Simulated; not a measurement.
# C4H10AlNO: trial inputs and their diagnosis

Aim: try 4 inputs for C4H10AlNO as typed, read how each ends, and find what has to change.

Computed with an electronic-structure code, Gaussian basis. Level: the settings change from run to run.

## (1) The relaxed structure

The structure was relaxed beforehand with PBE0-D4 in a triple-zeta def2 set.

SMILES `CC#[N+][Al-]([CH3])([CH3])[OH]`, 17 atoms, charge 0, spin multiplicity 1.

Atoms are counted from 1 here; the program's logs count them from 0.

Bond lengths: C1–C2 1.442 Å, C1–H8 1.091 Å, C1–H9 1.091 Å, C1–H10 1.091 Å, C2–N3 1.143 Å, N3–Al4 2.067 Å, Al4–C5 1.964 Å, Al4–C6 1.971 Å, Al4–O7 1.731 Å, C5–H11 1.096 Å, C5–H12 1.095 Å, C5–H13 1.095 Å, C6–H14 1.096 Å, C6–H15 1.096 Å, C6–H16 1.096 Å, O7–H17 0.955 Å. Angles: C2–C1–H8 109.5°, C2–C1–H9 109.8°, C2–C1–H10 109.7°, H8–C1–H9 109.3°, H8–C1–H10 109.3°, H9–C1–H10 109.3°, C1–C2–N3 179.7°, C2–N3–Al4 176.3°, N3–Al4–C5 98.8°, N3–Al4–C6 100.0°, N3–Al4–O7 99.4°, C5–Al4–C6 120.4°, C5–Al4–O7 114.2°, C6–Al4–O7 117.5°, Al4–C5–H11 112.5°, Al4–C5–H12 111.1°, Al4–C5–H13 111.8°, H11–C5–H12 106.8° and more.

## (2) Attempt 1

File in.yaml:

```yaml
crystal:
  periodic: [false, false, false]
  atoms:
    - {symbol: C, position_ang: [2.844757, -0.288064, 1.879833]}
    - {symbol: C, position_ang: [1.641414, -0.076086, 1.113163]}
    - {symbol: N, position_ang: [0.690207, 0.096320, 0.503125]}
    - {symbol: Al, position_ang: [-0.955598, 0.469205, -0.690573]}
    - {symbol: C, position_ang: [-0.338478, -0.405703, -2.337482]}
    - {symbol: C, position_ang: [-2.370318, -0.354533, 0.407958]}
    - {symbol: O, position_ang: [-0.884436, 2.198083, -0.737606]}
    - {symbol: H, position_ang: [3.613086, 0.415300, 1.555150]}
    - {symbol: H, position_ang: [2.639237, -0.132636, 2.939950]}
    - {symbol: H, position_ang: [3.202873, -1.307360, 1.727993]}
    - {symbol: H, position_ang: [-0.086832, -1.460752, -2.183517]}
    - {symbol: H, position_ang: [-1.111625, -0.375151, -3.112745]}
    - {symbol: H, position_ang: [0.545530, 0.088418, -2.753756]}
    - {symbol: H, position_ang: [-3.350158, -0.265379, -0.074081]}
    - {symbol: H, position_ang: [-2.195884, -1.424876, 0.564784]}
    - {symbol: H, position_ang: [-2.461856, 0.106674, 1.397608]}
    - {symbol: H, position_ang: [-1.440819, 2.716141, -0.159705]}
basis:
  gaussian: {orbitals: aug-pcseg-2}
magnetization: {spin_polarized: true, initial_magnetization: 0}
hamiltonian: {xc: {name: HF}}
accuracy: high
```

Started as:

```console
> dft run in.yaml --threads 4 --pin off --events-out ev --progress --plain --max-ram 11315MiB
```

The log of the run:

```text
Functional definition: HF
  name "HF"
  cite "Fock, Z. Phys. 61, 126 (1930) doi:10.1007/BF01340294"
  parent pbe
  exchange = exact_x
  correlation = 0
Error: with its integrals the run needs 15.63 GiB of memory, and 11.04 GiB are given
refused for memory
```

Run time: 0.15 s. Hardware: 4 threads of Arm Neoverse V1, shared host.

**Diagnosis.** The run ended at the input check. It says: «with its integrals the run needs 15.63 GiB of memory, and 11.04 GiB are given» The job doesn't fit into the memory allowed. It asks for 15.63 GiB, and 11.04 GiB are there. 

## (3) Attempt 2

File in.yaml:

```yaml
crystal:
  periodic: [false, false, false]
  atoms:
    - {symbol: C, position_ang: [2.844757, -0.288064, 1.879833]}
    - {symbol: C, position_ang: [1.641414, -0.076086, 1.113163]}
    - {symbol: N, position_ang: [0.690207, 0.096320, 0.503125]}
    - {symbol: Al, position_ang: [-0.955598, 0.469205, -0.690573]}
    - {symbol: C, position_ang: [-0.338478, -0.405703, -2.337482]}
    - {symbol: C, position_ang: [-2.370318, -0.354533, 0.407958]}
    - {symbol: O, position_ang: [-0.884436, 2.198083, -0.737606]}
    - {symbol: H, position_ang: [3.613086, 0.415300, 1.555150]}
    - {symbol: H, position_ang: [2.639237, -0.132636, 2.939950]}
    - {symbol: H, position_ang: [3.202873, -1.307360, 1.727993]}
    - {symbol: H, position_ang: [-0.086832, -1.460752, -2.183517]}
    - {symbol: H, position_ang: [-1.111625, -0.375151, -3.112745]}
    - {symbol: H, position_ang: [0.545530, 0.088418, -2.753756]}
    - {symbol: H, position_ang: [-3.350158, -0.265379, -0.074081]}
    - {symbol: H, position_ang: [-2.195884, -1.424876, 0.564784]}
    - {symbol: H, position_ang: [-2.461856, 0.106674, 1.397608]}
    - {symbol: H, position_ang: [-1.440819, 2.716141, -0.159705]}
basis:
  gaussian: {orbitals: def2-TZVP, fitting: {mean_field: cc-pVTZ-jkfit}}
hamiltonian: {xc: {name: HF}}
correlation: {method: mp2, frozen_orbitals: {C: 9}}
output: {forces: true}
```

Same command.

The log of the run:

```text
Functional definition: HF
  name "HF"
  cite "Fock, Z. Phys. 61, 126 (1930) doi:10.1007/BF01340294"
  parent pbe
  exchange = exact_x
  correlation = 0
Error: "frozen_orbitals" has no count for N
```

Wall time 0.05 s (4 threads of Arm Neoverse V1, shared host).

**Diagnosis.** The program refused the input. Frozen orbitals are typed for one element alone, and the program wants a count for each. To mend it, leave frozen_orbitals out, or give every element a count that its core really has.

## (4) Attempt 3

File in.yaml:

```yaml
crystal:
  periodic: [false, false, false]
  atoms:
    - {symbol: C, position_ang: [2.844757, -0.288064, 1.879833]}
    - {symbol: C, position_ang: [1.641414, -0.076086, 1.113163]}
    - {symbol: N, position_ang: [0.690207, 0.096320, 0.503125]}
    - {symbol: Al, position_ang: [-0.955598, 0.469205, -0.690573]}
    - {symbol: C, position_ang: [-0.338478, -0.405703, -2.337482]}
    - {symbol: C, position_ang: [-2.370318, -0.354533, 0.407958]}
    - {symbol: O, position_ang: [-0.884436, 2.198083, -0.737606]}
    - {symbol: H, position_ang: [3.613086, 0.415300, 1.555150]}
    - {symbol: H, position_ang: [2.639237, -0.132636, 2.939950]}
    - {symbol: H, position_ang: [3.202873, -1.307360, 1.727993]}
    - {symbol: H, position_ang: [-0.086832, -1.460752, -2.183517]}
    - {symbol: H, position_ang: [-1.111625, -0.375151, -3.112745]}
    - {symbol: H, position_ang: [0.545530, 0.088418, -2.753756]}
    - {symbol: H, position_ang: [-3.350158, -0.265379, -0.074081]}
    - {symbol: H, position_ang: [-2.195884, -1.424876, 0.564784]}
    - {symbol: H, position_ang: [-2.461856, 0.106674, 1.397608]}
    - {symbol: H, position_ang: [-1.440819, 2.716141, -0.159705]}
basis:
  gaussian: {orbitals: def2-TZVPP, fitting: {mean_field: cc-pVTZ-jkfit}}
hamiltonian: {xc: {name: HF}}
correlation: {method: mp2, frozen_orbitals: {C: 0}}
output: {forces: true}
```

Launched as before.

The log of the run:

```text
Functional definition: HF
  name "HF"
  cite "Fock, Z. Phys. 61, 126 (1930) doi:10.1007/BF01340294"
  parent pbe
  exchange = exact_x
  correlation = 0
Error: "frozen_orbitals" has no count for N
```

Run time: 0.05 s. Hardware: 4 threads of Arm Neoverse V1, shared host.

**Diagnosis.** Refused before any calculation. Frozen orbitals are typed for one element alone, and the program wants a count for each. Fix: leave frozen_orbitals out, or give every element a count that its core really has.

## (5) Attempt 4

File in.yaml:

```yaml
crystal:
  periodic: [false, false, false]
  atoms:
    - {symbol: C, position_ang: [5.908223, -1.263092, 3.762969]}
    - {symbol: C, position_ang: [3.442862, -0.095414, 2.459926]}
    - {symbol: N, position_ang: [1.470438, 0.412565, 1.182919]}
    - {symbol: Al, position_ang: [-2.054766, 0.896297, -1.298851]}
    - {symbol: C, position_ang: [-0.508258, -0.768335, -5.782391]}
    - {symbol: C, position_ang: [-5.260127, -0.879396, 0.636288]}
    - {symbol: O, position_ang: [-2.487317, 5.036407, -1.551652]}
    - {symbol: H, position_ang: [8.730552, 0.770737, 3.972571]}
    - {symbol: H, position_ang: [5.638980, -0.432378, 6.322635]}
    - {symbol: H, position_ang: [7.547090, -3.113482, 4.080048]}
    - {symbol: H, position_ang: [-0.301816, -4.084941, -4.991632]}
    - {symbol: H, position_ang: [-2.246586, -0.677537, -7.128702]}
    - {symbol: H, position_ang: [1.249643, 0.720870, -6.272053]}
    - {symbol: H, position_ang: [-7.247637, -0.515542, -0.325420]}
    - {symbol: H, position_ang: [-4.914457, -3.048018, 1.627604]}
    - {symbol: H, position_ang: [-5.525080, 0.128098, 2.955512]}
    - {symbol: H, position_ang: [-3.523312, 5.492925, -0.262842]}
basis:
  gaussian: {orbitals: x2c-TZVPPall}
hamiltonian: {xc: {name: rPW86-PBE}, dispersion: rvv10, pseudopotentials: {relativity: scalar}}
output: {forces: true}
```

Same command.

The log of the run:

```text
Functional definition: rPW86-PBE+rVV10
  name "rPW86-PBE+rVV10"
  cite "Murray, Lee & Langreth, J. Chem. Theory Comput. 5, 2754 (2009) doi:10.1021/ct900365q"
  cite "Perdew, Burke & Ernzerhof, Phys. Rev. Lett. 77, 3865 (1996) doi:10.1103/PhysRevLett.77.3865"
  cite "Vydrov & Van Voorhis, J. Chem. Phys. 133, 244103 (2010) doi:10.1063/1.3521275"
  cite "Sabatini, Gorni & de Gironcoli, Phys. Rev. B 87, 041108(R) (2013) doi:10.1103/PhysRevB.87.041108"
  parent "pbe"
  exchange = rpw86_x
  correlation = pbe_c + rvv10(6.3, 0.0093)
1883 factors; their error is unknown
mean field evaluation 1: about -14338.8539 eV, gradient 1.5e2 eV
mean field evaluation 2: about -13135.4448 eV, gradient 2.9e2 eV
mean field evaluation 4: about -13519.3887 eV, gradient 2.7e2 eV
mean field evaluation 8: about -14414.6693 eV, gradient 8.4e0 eV
mean field evaluation 16: about -14416.0577 eV, gradient 1.8e0 eV
mean field evaluation 32: about -14416.0738 eV, gradient 3.6e-2 eV
mean field evaluation 64: about -14415.3867 eV, gradient 9.7e0 eV
mean field evaluation 96: about -14414.7932 eV, gradient 1.6e1 eV
mean field evaluation 128: about -14414.5203 eV, gradient 1.4e1 eV
mean field evaluation 160: about -14415.2806 eV, gradient 1.0e1 eV
Error: SIGTERM received: run cancelled behind 188 evaluations of the mean field
```

It took 91 s on 4 threads of Arm Neoverse V1, shared host.

What is wrong: Time ran out. The geometry is stretched to more than twice its size. The shortest distance is 1.72 Å (O7–H17), against 0.95 Å in the relaxed molecule. Cure: use the relaxed coordinates.

## (6) Summary

```
attempt                   level    ended                                                                                    cause    time
      1          HF/aug-pcseg-2  refused                                              the job doesn't fit into the memory allowed  0.15 s
      2           MP2/def2-TZVP  refused  frozen orbitals are typed for one element alone, and the program wants a count for each  0.05 s
      3          MP2/def2-TZVPP  refused  frozen orbitals are typed for one element alone, and the program wants a count for each  0.05 s
      4  rPW86-PBE/x2c-TZVPPall  timeout                                    the geometry is stretched to more than twice its size    91 s
```

In words: 3 refused, 1 timeout. A refusal costs next to no computing time.
